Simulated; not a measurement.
# LuSe: response to strain, displacements and fields

Aim: for LuSe, find the equilibrium cell, relax to small forces and stress, compute the phonons at Γ and, if it has a gap, its response to an electric field and get the elastic tensor.

Program: an electronic-structure code. Level of theory: DFT LDA, scalar-relativistic, plane waves, PAW. These are calculated values, not measurements.

## Step 1: The structure to begin with

The structure is cubic, space group Fm-3m (No. 225). Conventional cell: a = 5.576 Å, b = 5.576 Å, c = 5.576 Å, α = 90.00°, β = 90.00°, γ = 90.00°. Lu (site symmetry m-3m) is surrounded by 6 Se at 2.79 Å. Around Se (site symmetry m-3m) lie 6 Lu at 2.79 Å.

Coordinates:

```cif
data_structure
_symmetry_space_group_name_H-M 'Fm-3m'
_symmetry_Int_Tables_number 225
_cell_length_a 5.5760
_cell_length_b 5.5760
_cell_length_c 5.5760
_cell_angle_alpha 90.000
_cell_angle_beta 90.000
_cell_angle_gamma 90.000
_cell_volume 173.37
loop_
_atom_site_label
_atom_site_type_symbol
_atom_site_symmetry_multiplicity
_atom_site_Wyckoff_symbol
_atom_site_fract_x
_atom_site_fract_y
_atom_site_fract_z
_atom_site_occupancy
Lu1 Lu 4 a 0.00000 0.00000 0.00000 1
Se1 Se 4 b 0.50000 0.00000 0.00000 1
```

Source of the structure: the Crystallography Open Database.

## Step 2: Quick check of gap, pressure and forces

input.yaml reads:

```yaml
crystal:
  lattice:
    - [0.0, 2.788, 2.788]
    - [2.788, 0.0, 2.788]
    - [2.788, 2.788, 0.0]
  atoms:
    - { symbol: Lu, position: [0.0, 0.0, 0.0] }
    - { symbol: Se, position: [0.5, 0.5, 0.5] }
basis:
  ecutwfc: 420
kpoints:
  mp_grid: { grid: [6, 6, 6] }
hamiltonian:
  xc: lda
scf:
  occupations: { method: gaussian, width: 0.1 }
output:
  forces: true
  stress: true
  eigenvalues: true
```

The run is started by

```sh
$ dft run input.yaml --threads 1 --pin off --max-ram 2560MiB --backend cpu --events-out ev --progress --plain --runs-dir out
```

Standard output, shortened:

```text
[...]
SCF converged after 6 iterations
Free energy (F): -19879.599979 eV
[...]
E sigma→0 (E₀):  -19879.598933 eV
Entropy (-TS):   -0.002091 eV (-1.046 meV/atom)
Fermi energy:    15.848265 eV
[...]
--- Forces (eV/Å), atoms counted from 1 ---
  atom   1  Lu    -0.00000000     0.00000000    -0.00000000
  atom   2  Se     0.00000000    -0.00000000     0.00000000
[...]
--- Stress (GPa, compression-positive) ---
       -4.042440      -0.000000      -0.000000
       -0.000000      -4.042440      -0.000000
       -0.000000       0.000000      -4.042440
  P = ⅓ Tr σ = -4.0424 GPa (-40.424 kbar)
--- Band table (eV; the first three rows and the last of 16) ---
  k-point 0: bands = ["-41.4410", "-33.5572", "-33.5572", "-33.5437", "-33.5437", "-33.5437", "-12.1228", "-12.1228", "-12.1228", "0.0132", "9.5847", "9.5847", "9.5847", "9.7148", "9.7554", "9.7554", "9.7554", "12.9807", "12.9807", "12.9807", "15.6263", "15.6263", "15.6263", "16.0798", "16.5287"]
[...]
```

It took 1.5 s on 1 thread of an Arm CPU, shared host; peak memory 0.3 GiB.

Read-out: pressure -4.0 GPa, largest force 0.00 eV/Å, gap on this mesh none (metal). The gap decides the next run's mesh: 14×14×14 points.

## Step 3: Full relaxation

input.yaml, as its differences from that of step 2:

```diff
@@ -11,3 +11,3 @@
 kpoints:
-  mp_grid: { grid: [6, 6, 6] }
+  mp_grid: { grid: [14, 14, 14] }
 hamiltonian:
@@ -20 +20,6 @@
   eigenvalues: true
+relax:
+  adjacent_minimum: "off"
+  f_tol: 0.005
+  max_steps: 80
+  cell: { stress_tol: 0.05 }
```

The run is started by

```sh
$ dft run input.yaml --threads 1 --pin off --max-ram 2560MiB --backend cpu --events-out ev --progress --plain --runs-dir out
```

Standard output:

```text
Warning: RAYON_NUM_THREADS=1 ignored (pool sized by the plan → 1); use --threads N
Engine: dft, aarch64-unknown-linux-gnu
Pseudopotentials: kind: paw
Pseudopotential: Lu, paw, valence charge 25, recommended cutoff 420 eV (normal), Lu.paw
Pseudopotential: Se, paw, valence charge 16, recommended cutoff 420 eV (normal), Se.paw
Functional definition: SPW92
  exchange = slater_x
  correlation = pw_c
Crystal: 2 atoms, lattice volume = 43.342 Å³
Basis set: ecut = 420 eV, 869 PW (Γ)
Bands: 25, of which v1, the nominal top of the filled ones, is band 21 counted from 1 (20 counted from 0)
Symmetry: 48 space group operations
Space group: Fm-3m (ITA 225), of the structure as read, at distance tolerance 3.5e-5 Å
k-points: 104 of 2744
Non-local potential: Lu, projectors of the file, l = 0: 3, l = 1: 2, l = 2: 2, l = 3: 3
Non-local potential: Se, projectors of the file, l = 0: 2, l = 1: 2, l = 2: 3, l = 3: 1
PAW form: soft (Blöchl's): semilocal exchange-correlation on the pseudo side does not see the compensation charge
PAW frozen core: Lu, regenerated for the run's functional, and the local potential with it (the file was generated under x = pbe(κ = 0.804, μ = 0.2195149727645171), c = pbe(β = 0.06672455060314922))
PAW frozen core: Se, regenerated for the run's functional, and the local potential with it (the file was generated under x = pbe(κ = 0.804, μ = 0.2195149727645171), c = pbe(β = 0.06672455060314922))
PAW one-centre angular grid: Lu, 590 points (default); XC on 64 Gauss nodes
PAW one-centre angular grid: Se, 590 points (default); XC on 64 Gauss nodes
Initial density: superposition of atomic densities (neutral atoms: chi_scale 0, normalization atom), corrected by the library's trained network
Initial wavefunctions: pseudopotential atomic-orbital guess
Functional: x = slater, c = lda
SCF iter   1: F=—  HF=-19879.588555 eV  |F-HF|=—  |Δ(HF+E_count)|=         —  Δρ=4.42e-3  dr2=4.68e-3  ethr=1.77e-3  ⟨swp⟩=5.1  Hψ=12379  notcnv=0
preconditioner: auto → Kerker (q_TF=auto, 2.703 Å⁻¹)  [metal: Δε(μ)=0.046 eV  Ē_g=13.404 eV  σ=0.100 eV  W_gap=0.25  n_scr=14 (ndim 8)  ℏωp=30.4 eV  f_vac=0.000  D(μ)=1.14/eV (n_scr^D=8)]
SCF iter   2: F=—  HF=-19879.584942 eV  |F-HF|=—  |Δ(HF+E_count)|=   3.61e-3  Δρ=2.86e-3  dr2=2.08e-3  ethr=1.14e-5  ⟨swp⟩=3.0  Hψ=6847  notcnv=0
SCF iter   3: F=—  HF=-19879.584606 eV  |F-HF|=—  |Δ(HF+E_count)|=   3.37e-4  Δρ=1.71e-3  dr2=1.06e-3  ethr=5.07e-6  ⟨swp⟩=2.8  Hψ=5375  notcnv=0
SCF iter   4: F=—  HF=-19879.584223 eV  |F-HF|=—  |Δ(HF+E_count)|=   3.83e-4  Δρ=4.12e-4  dr2=1.05e-4  ethr=2.59e-6  ⟨swp⟩=2.2  Hψ=4003  notcnv=0
SCF iter   5: F=—  HF=-19879.584200 eV  |F-HF|=—  |Δ(HF+E_count)|=   2.30e-5  Δρ=1.58e-4  dr2=8.58e-6  ethr=2.57e-7  ⟨swp⟩=2.1  Hψ=4554  notcnv=0
SCF iter   6: F=—  HF=-19879.584202 eV  |F-HF|=—  |Δ(HF+E_count)|=   2.41e-6  Δρ=5.02e-5  dr2=1.05e-6  ethr=2.09e-8  ⟨swp⟩=2.2  Hψ=4762  notcnv=0
SCF iter   7: F=—  HF=-19879.584201 eV  |F-HF|=—  |Δ(HF+E_count)|=   6.73e-7  Δρ=1.83e-5  dr2=9.87e-8  ethr=2.44e-10  ⟨swp⟩=8.3  Hψ=20191  notcnv=0
SCF iter   8: F=-19879.584201 eV  HF=-19879.584201 eV  |F-HF|=3.02e-8  |Δ(HF+E_count)|=   5.29e-8  Δρ=6.23e-6  dr2=1.92e-8  ethr=2.41e-10  ⟨swp⟩=6.6  Hψ=12248  notcnv=0
SCF 1 converged in 8 iterations: F = -19879.584201 eV  dr2 = 1.92e-8
relax step   1: F+E_penalty+E_count = -19879.58420134 eV  Δ(F+E_penalty+E_count) = +0.000e0 eV  max|allowed force component| = 2.695e-30 eV/Å  Δτ_max = 0.0000 Å  P = -4.067 GPa  Ω = 43.342 Å³  (8 SCF iters, dr2 threshold 1.00e-7 eV, accepted)
Crystal: 2 atoms, lattice volume = 39.201 Å³
Basis set: ecut = 420 eV, 749 PW (Γ)
Initial density: handed on by an earlier stage of this run
Initial wavefunctions: those handed on with the density
iter 1 solved again at ethr=7.73e-5 eV; its pass at ethr=3.10e-3 eV (dr2=3.17e-2 eV) is discarded
SCF iter   1: F=—  HF=-19879.580491 eV  |F-HF|=—  |Δ(HF+E_count)|=         —  Δρ=6.82e-3  dr2=3.19e-2  ethr=7.73e-5  ⟨swp⟩=2.0  Hψ=19215  notcnv=0
preconditioner: auto → Kerker (q_TF=auto, 2.749 Å⁻¹)  [metal: Δε(μ)=0.024 eV  Ē_g=13.665 eV  σ=0.100 eV  W_gap=0.14  n_scr=14 (ndim 8)  ℏωp=31.9 eV  f_vac=0.000  D(μ)=1.10/eV (n_scr^D=8)]
SCF iter   2: F=—  HF=-19879.572203 eV  |F-HF|=—  |Δ(HF+E_count)|=   8.29e-3  Δρ=4.42e-3  dr2=1.39e-2  ethr=7.73e-5  ⟨swp⟩=2.0  Hψ=3131  notcnv=0
SCF iter   3: F=—  HF=-19879.566878 eV  |F-HF|=—  |Δ(HF+E_count)|=   5.32e-3  Δρ=1.16e-3  dr2=3.90e-4  ethr=3.39e-5  ⟨swp⟩=2.1  Hψ=4524  notcnv=0
SCF iter   4: F=—  HF=-19879.566984 eV  |F-HF|=—  |Δ(HF+E_count)|=   1.05e-4  Δρ=6.50e-4  dr2=9.26e-5  ethr=9.52e-7  ⟨swp⟩=2.7  Hψ=6179  notcnv=0
SCF iter   5: F=—  HF=-19879.567019 eV  |F-HF|=—  |Δ(HF+E_count)|=   3.55e-5  Δρ=3.22e-4  dr2=4.46e-5  ethr=2.26e-7  ⟨swp⟩=3.0  Hψ=6239  notcnv=0
SCF iter   6: F=—  HF=-19879.566930 eV  |F-HF|=—  |Δ(HF+E_count)|=   8.98e-5  Δρ=8.75e-5  dr2=3.32e-6  ethr=1.09e-7  ⟨swp⟩=3.0  Hψ=5791  notcnv=0
SCF iter   7: F=—  HF=-19879.566930 eV  |F-HF|=—  |Δ(HF+E_count)|=   6.06e-7  Δρ=7.37e-5  dr2=2.84e-6  ethr=8.10e-9  ⟨swp⟩=3.0  Hψ=6218  notcnv=0
SCF iter   8: F=—  HF=-19879.566929 eV  |F-HF|=—  |Δ(HF+E_count)|=   1.39e-6  Δρ=2.56e-5  dr2=3.04e-7  ethr=6.93e-9  ⟨swp⟩=2.1  Hψ=4757  notcnv=0
SCF iter   9: F=-19879.566929 eV  HF=-19879.566929 eV  |F-HF|=4.36e-9  |Δ(HF+E_count)|=   1.06e-7  Δρ=5.87e-6  dr2=1.16e-8  ethr=4.88e-10  ⟨swp⟩=8.9  Hψ=16287  notcnv=0
SCF 2 converged in 9 iterations: F = -19879.566929 eV  dr2 = 1.16e-8
relax step   2: F+E_penalty+E_count = -19879.56692868 eV  Δ(F+E_penalty+E_count) = +1.727e-2 eV  max|allowed force component| = 1.643e-30 eV/Å  Δτ_max = 0.0000 Å  P = +6.425 GPa  Ω = 39.201 Å³  energy of the carried Pulay correction = +1.185e-3 eV  (9 SCF iters, dr2 threshold 2.00e-7 eV, rejected (line search))
Crystal: 2 atoms, lattice volume = 41.637 Å³
iter 1 solved again at ethr=3.17e-5 eV; its pass at ethr=3.10e-3 eV (dr2=1.30e-2 eV) is discarded
SCF iter   1: F=—  HF=-19879.614687 eV  |F-HF|=—  |Δ(HF+E_count)|=         —  Δρ=4.18e-3  dr2=1.29e-2  ethr=3.17e-5  ⟨swp⟩=2.0  Hψ=18149  notcnv=0
preconditioner: auto → Kerker (q_TF=auto, 2.721 Å⁻¹)  [metal: Δε(μ)=0.040 eV  Ē_g=13.437 eV  σ=0.100 eV  W_gap=0.22  n_scr=14 (ndim 8)  ℏωp=31.0 eV  f_vac=0.000  D(μ)=1.10/eV (n_scr^D=8)]
SCF iter   2: F=—  HF=-19879.611347 eV  |F-HF|=—  |Δ(HF+E_count)|=   3.34e-3  Δρ=2.70e-3  dr2=5.69e-3  ethr=3.13e-5  ⟨swp⟩=1.8  Hψ=2802  notcnv=0
SCF iter   3: F=—  HF=-19879.609235 eV  |F-HF|=—  |Δ(HF+E_count)|=   2.11e-3  Δρ=7.90e-4  dr2=2.04e-4  ethr=1.39e-5  ⟨swp⟩=2.0  Hψ=4369  notcnv=0
SCF iter   4: F=—  HF=-19879.609305 eV  |F-HF|=—  |Δ(HF+E_count)|=   7.05e-5  Δρ=2.79e-4  dr2=4.74e-5  ethr=4.98e-7  ⟨swp⟩=3.1  Hψ=5613  notcnv=0
SCF iter   5: F=—  HF=-19879.609244 eV  |F-HF|=—  |Δ(HF+E_count)|=   6.18e-5  Δρ=2.94e-4  dr2=2.12e-5  ethr=1.16e-7  ⟨swp⟩=3.3  Hψ=6410  notcnv=0
SCF iter   6: F=—  HF=-19879.609227 eV  |F-HF|=—  |Δ(HF+E_count)|=   1.66e-5  Δρ=7.79e-5  dr2=1.83e-6  ethr=5.18e-8  ⟨swp⟩=2.3  Hψ=5241  notcnv=0
SCF iter   7: F=—  HF=-19879.609227 eV  |F-HF|=—  |Δ(HF+E_count)|=   1.98e-8  Δρ=1.73e-5  dr2=1.53e-7  ethr=4.45e-9  ⟨swp⟩=2.4  Hψ=4880  notcnv=0
SCF iter   8: F=—  HF=-19879.609227 eV  |F-HF|=—  |Δ(HF+E_count)|=   1.17e-7  Δρ=4.92e-6  dr2=7.85e-9  ethr=3.74e-10  ⟨swp⟩=3.0  Hψ=6088  notcnv=0
SCF iter   9: F=—  HF=-19879.609227 eV  |F-HF|=—  |Δ(HF+E_count)|=   5.27e-9  Δρ=1.25e-6  dr2=9.60e-10  ethr=1.92e-11  ⟨swp⟩=2.6  Hψ=5174  notcnv=0
SCF iter  10: F=—  HF=-19879.609227 eV  |F-HF|=—  |Δ(HF+E_count)|=  1.86e-10  Δρ=3.69e-7  dr2=3.70e-11  ethr=2.34e-12  ⟨swp⟩=3.2  Hψ=5966  notcnv=0
SCF iter  11: F=-19879.609227 eV  HF=-19879.609227 eV  |F-HF|=7.28e-12  |Δ(HF+E_count)|=  1.24e-10  Δρ=1.31e-7  dr2=5.10e-12  ethr=1.00e-12  ⟨swp⟩=8.6  Hψ=17616  notcnv=0
the search or the solves at the SCF's close seem to have found levels that the self-consistency loop had missed (the run counts 1). By its estimate they hold under 1e-12 electrons; where the run keeps them, the occupations were computed again with them
SCF 3 converged in 11 iterations: F = -19879.609227 eV  dr2 = 5.10e-12
relax step   3: F+E_penalty+E_count = -19879.60922695 eV  Δ(F+E_penalty+E_count) = -2.503e-2 eV  max|allowed force component| = 5.752e-31 eV/Å  Δτ_max = 0.0000 Å  P = -0.412 GPa  Ω = 41.637 Å³  energy of the carried Pulay correction = +4.739e-4 eV  (11 SCF iters, accepted)
Crystal: 2 atoms, lattice volume = 41.472 Å³
iter 1 solved again at ethr=1.43e-7 eV; its pass at ethr=3.10e-3 eV (dr2=5.86e-5 eV) is discarded
SCF iter   1: F=—  HF=-19879.609516 eV  |F-HF|=—  |Δ(HF+E_count)|=         —  Δρ=2.73e-4  dr2=5.60e-5  ethr=1.43e-7  ⟨swp⟩=3.0  Hψ=15948  notcnv=0
preconditioner: auto → Kerker (q_TF=auto, 2.723 Å⁻¹)  [metal: Δε(μ)=0.008 eV  Ē_g=13.474 eV  σ=0.100 eV  W_gap=0.04  n_scr=14 (ndim 8)  ℏωp=31.1 eV  f_vac=0.000  D(μ)=1.10/eV (n_scr^D=8)]
SCF iter   2: F=—  HF=-19879.609502 eV  |F-HF|=—  |Δ(HF+E_count)|=   1.42e-5  Δρ=1.72e-4  dr2=2.30e-5  ethr=1.37e-7  ⟨swp⟩=1.9  Hψ=2845  notcnv=0
SCF iter   3: F=—  HF=-19879.609493 eV  |F-HF|=—  |Δ(HF+E_count)|=   9.08e-6  Δρ=3.87e-5  dr2=5.03e-7  ethr=5.60e-8  ⟨swp⟩=2.1  Hψ=4122  notcnv=0
SCF iter   4: F=—  HF=-19879.609493 eV  |F-HF|=—  |Δ(HF+E_count)|=   2.18e-7  Δρ=4.35e-5  dr2=4.69e-7  ethr=4.88e-10  ⟨swp⟩=9.9  Hψ=18136  notcnv=0
SCF iter   5: F=-19879.609493 eV  HF=-19879.609493 eV  |F-HF|=2.56e-8  |Δ(HF+E_count)|=   2.67e-7  Δρ=1.62e-5  dr2=8.38e-8  ethr=4.88e-10  ⟨swp⟩=4.8  Hψ=15383  notcnv=0
SCF 4 converged in 5 iterations: F = -19879.609493 eV  dr2 = 8.38e-8
relax step   4: F+E_penalty+E_count = -19879.60949313 eV  Δ(F+E_penalty+E_count) = -2.662e-4 eV  max|allowed force component| = 1.262e-29 eV/Å  Δτ_max = 0.0000 Å  P = -0.014 GPa  Ω = 41.472 Å³  energy of the carried Pulay correction = +5.207e-4 eV  (5 SCF iters, dr2 threshold 2.00e-7 eV, accepted)
Initial wavefunctions: pseudopotential atomic-orbital guess (no wavefunctions were taken with the density)
iter 1 solved again at ethr=5.05e-8 eV; its pass at ethr=3.10e-3 eV (dr2=2.07e-5 eV) is discarded
SCF iter   1: F=—  HF=-19879.608991 eV  |F-HF|=—  |Δ(HF+E_count)|=         —  Δρ=5.21e-5  dr2=2.56e-7  ethr=5.05e-8  ⟨swp⟩=5.6  Hψ=24469  notcnv=0
preconditioner: auto → Kerker (q_TF=auto, 2.723 Å⁻¹)  [metal: Δε(μ)=0.008 eV  Ē_g=13.472 eV  σ=0.100 eV  W_gap=0.04  n_scr=14 (ndim 8)  ℏωp=31.1 eV  f_vac=0.000  D(μ)=1.10/eV (n_scr^D=8)]
SCF iter   2: F=—  HF=-19879.608991 eV  |F-HF|=—  |Δ(HF+E_count)|=   1.67e-7  Δρ=3.97e-5  dr2=2.87e-7  ethr=6.23e-10  ⟨swp⟩=3.0  Hψ=6664  notcnv=0
SCF iter   3: F=—  HF=-19879.608991 eV  |F-HF|=—  |Δ(HF+E_count)|=   5.36e-8  Δρ=1.76e-5  dr2=4.13e-8  ethr=6.23e-10  ⟨swp⟩=3.0  Hψ=5150  notcnv=0
SCF iter   4: F=—  HF=-19879.608991 eV  |F-HF|=—  |Δ(HF+E_count)|=   3.26e-8  Δρ=7.21e-6  dr2=1.12e-8  ethr=1.01e-10  ⟨swp⟩=2.8  Hψ=4789  notcnv=0
SCF iter   5: F=—  HF=-19879.608991 eV  |F-HF|=—  |Δ(HF+E_count)|=   1.91e-9  Δρ=1.94e-6  dr2=1.63e-9  ethr=2.74e-11  ⟨swp⟩=2.2  Hψ=4383  notcnv=0
SCF iter   6: F=—  HF=-19879.608991 eV  |F-HF|=—  |Δ(HF+E_count)|=  3.49e-10  Δρ=7.57e-7  dr2=2.63e-10  ethr=3.99e-12  ⟨swp⟩=3.0  Hψ=5024  notcnv=0
SCF iter   7: F=—  HF=-19879.608991 eV  |F-HF|=—  |Δ(HF+E_count)|=  7.28e-12  Δρ=2.36e-7  dr2=1.59e-11  ethr=1.00e-12  ⟨swp⟩=8.1  Hψ=21298  notcnv=0
SCF iter   8: F=-19879.608991 eV  HF=-19879.608991 eV  |F-HF|=0.00e0  |Δ(HF+E_count)|=    0.00e0  Δρ=8.58e-8  dr2=2.63e-12  ethr=1.00e-12  ⟨swp⟩=7.1  Hψ=15306  notcnv=0
SCF 5 converged in 8 iterations: F = -19879.608991 eV  dr2 = 2.63e-12
relax step   5: F+E_penalty+E_count = -19879.60899064 eV  Δ(F+E_penalty+E_count) = +5.025e-4 eV  max|allowed force component| = 3.550e-30 eV/Å  Δτ_max = 0.0000 Å  P = -0.017 GPa  Ω = 41.472 Å³  stress off target by 1.66e-2 GPa  SCF on the basis re-selected at this cell (its energy is not comparable with the rows above)  (8 SCF iters)
basis re-selected at this cell: Δ(F+E_penalty+E_count) = +5.025e-4 eV, ΔP = -0.002 GPa vs the last step (what re-selecting the basis moved, of the pressure what is left beyond the Pulay correction that the steps carried, after the strain that the cell walked since its last selection, with what the two solves' SCF thresholds leave and, on support functions, any second-order correction that the steps lacked; it is no measure of the basis error at this ecutwfc). This SCF's stress stands 1.66e-2 GPa from its target on what of the cell is left free (relax.cell.stress_tol is 5.00e-2 GPa) and its largest allowed force component is 3.55e-30 eV/Å (relax.f_tol is 5.00e-3 eV/Å): within both
SCF converged after 8 iterations
Free energy (F): -19879.608991 eV
Harris-Foulkes:  -19879.608991 eV  (|F-HF|=0.00e0)
Internal energy: -19879.603515 eV  (E = F + TS)
E sigma→0 (E₀):  -19879.606253 eV
Entropy (-TS):   -0.005476 eV (-2.738 meV/atom)
Fermi energy:    16.635642 eV
--- Per-component energies (eV) ---
  E_band       = -242.279533
  E_kinetic    = 545.929752
  E_local      = -8428.216509  (includes V_loc(G=0)·N_el)
  E_nonlocal   = -2.295131
  E_hartree    = 3722.511266
  E_xc         = -323.769215
  E_vxc        = -361.367119  (∫ρ·V_xc dr)
  E_paw        = -8963.164278  (= ΣΔE_a)
  E_vpaw       = 558.647682  (= ΣTr[D̂ρ^β])
  E_aug_tail   = -0.000579  (compensation charges beyond the density's cutoff)
  E_ewald      = -6435.134817
  E_core_change = 4.535997  (= ΣΔE_core)
  E_smearing   = -0.005476  (= −TS)
  E_closure    = 0.000000  (closes the sum)
  Σ components = -19879.608991   (vs F -19879.608991, Δ=0.00e0)
--- Forces (eV/Å), atoms counted from 1 ---
  atom   1  Lu     0.00000000    -0.00000000    -0.00000000
  atom   2  Se    -0.00000000     0.00000000    -0.00000000
  max |Σ_I F_I| component: 1.97e-30 eV/Å
--- Stress (GPa, compression-positive) ---
       -0.016570      -0.000000      -0.000000
       -0.000000      -0.016570      -0.000000
       -0.000000      -0.000000      -0.016570
  P = ⅓ Tr σ = -0.0166 GPa (-0.166 kbar)
--- Band table (eV; the first three rows and the last of 104) ---
  k-point 0: bands = ["-40.5428", "-32.8218", "-32.8218", "-32.8067", "-32.8067", "-32.8067", "-11.2376", "-11.2376", "-11.2376", "0.5872", "10.4444", "10.4444", "10.4444", "10.5986", "10.6464", "10.6464", "10.6464", "13.8131", "13.8131", "13.8131", "16.3475", "16.3475", "16.3475", "17.1961", "17.3104"]
  k-point 1: bands = ["-40.5424", "-32.8218", "-32.8218", "-32.8067", "-32.8067", "-32.8067", "-11.2498", "-11.2383", "-11.2383", "0.6471", "10.4321", "10.4480", "10.4480", "10.5999", "10.6439", "10.6439", "10.6465", "13.3265", "13.5891", "13.5891", "16.4458", "16.4722", "16.4722", "17.6095", "17.6095"]
  k-point 2: bands = ["-40.5415", "-32.8218", "-32.8218", "-32.8067", "-32.8067", "-32.8067", "-11.2837", "-11.2405", "-11.2405", "0.8193", "10.3869", "10.4591", "10.4591", "10.6036", "10.6372", "10.6372", "10.6468", "12.3828", "13.0990", "13.0990", "16.5427", "16.7780", "16.7780", "18.3841", "18.3841"]
  k-point 103: bands = ["-40.5344", "-32.8217", "-32.8210", "-32.8066", "-32.8064", "-32.8060", "-11.3772", "-11.3530", "-11.3192", "1.7762", "10.3554", "10.5044", "10.5260", "10.6102", "10.6126", "10.6258", "10.6448", "10.9520", "11.1876", "11.2841", "17.0068", "18.3306", "18.4416", "20.3487", "20.5390"]
--- Relaxed structure (4 steps of the walk, 3 accepted, 1 SCFs on fresh bases) ---
  F+E_penalty+E_count = -19879.60899064 eV   max|allowed force component| = 3.550e-30 eV/Å   (the final SCF, on the basis selected at the relaxed cell)
  cell:  # Å, volume = 41.4720 Å³
    - [-4.076297634369652e-34, 2.747315246059415, 2.747315246059415]
    - [2.747315246059415, -1.1719355667606679e-33, 2.747315246059415]
    - [2.747315246059415, 2.747315246059415, 4.585834829606031e-34]
  atoms:
    - { symbol: Lu, position: [-3.210896677069152e-48, 2.9450262515793493e-48, 3.2722513906437216e-48] }
    - { symbol: Se, position: [0.5, 0.5, 0.5] }
```

Run time: 45 s. Hardware: 1 thread of an Arm CPU, shared host; peak memory 0.4 GiB.

Step by step:

| step | E - E(step 1) (eV/cell) | largest force component (eV/Å) | pressure (GPa) | volume (Å³) |
| --- | --- | --- | --- | --- |
| 1 | 0.0000 | 0.0000 | -4.07 | 43.34 |
| 2 | 0.0173 | 0.0000 | 6.42 | 39.20 |
| 3 | -0.0250 | 0.0000 | -0.41 | 41.64 |
| 4 | -0.0253 | 0.0000 | -0.01 | 41.47 |
| 5 | -0.0248 | 0.0000 | -0.02 | 41.47 |

Step 1 is the start. Step 5 repeats the geometry before it on a plane-wave basis chosen anew for that cell, so its energy need not be comparable with the rows above. Step 2 was tried and not accepted.

Lengths and angles in the start's conventional setting:

|  | before | after | change |
| --- | --- | --- | --- |
| a (Å) | 5.576 | 5.495 | -1.5 % |
| b (Å) | 5.576 | 5.495 | -1.5 % |
| c (Å) | 5.576 | 5.495 | -1.5 % |
| volume (Å³/atom) | 21.67 | 20.74 | -4.3 % |
| shortest distance (Å) | 2.788 | 2.747 | -1.5 % |
| space group (0.01 Å) | Fm-3m | Fm-3m | same |

Forces and stress were held to the start's 48 operations: a distortion of lower symmetry was not tested.

(Part 1 of 2 ends here.)
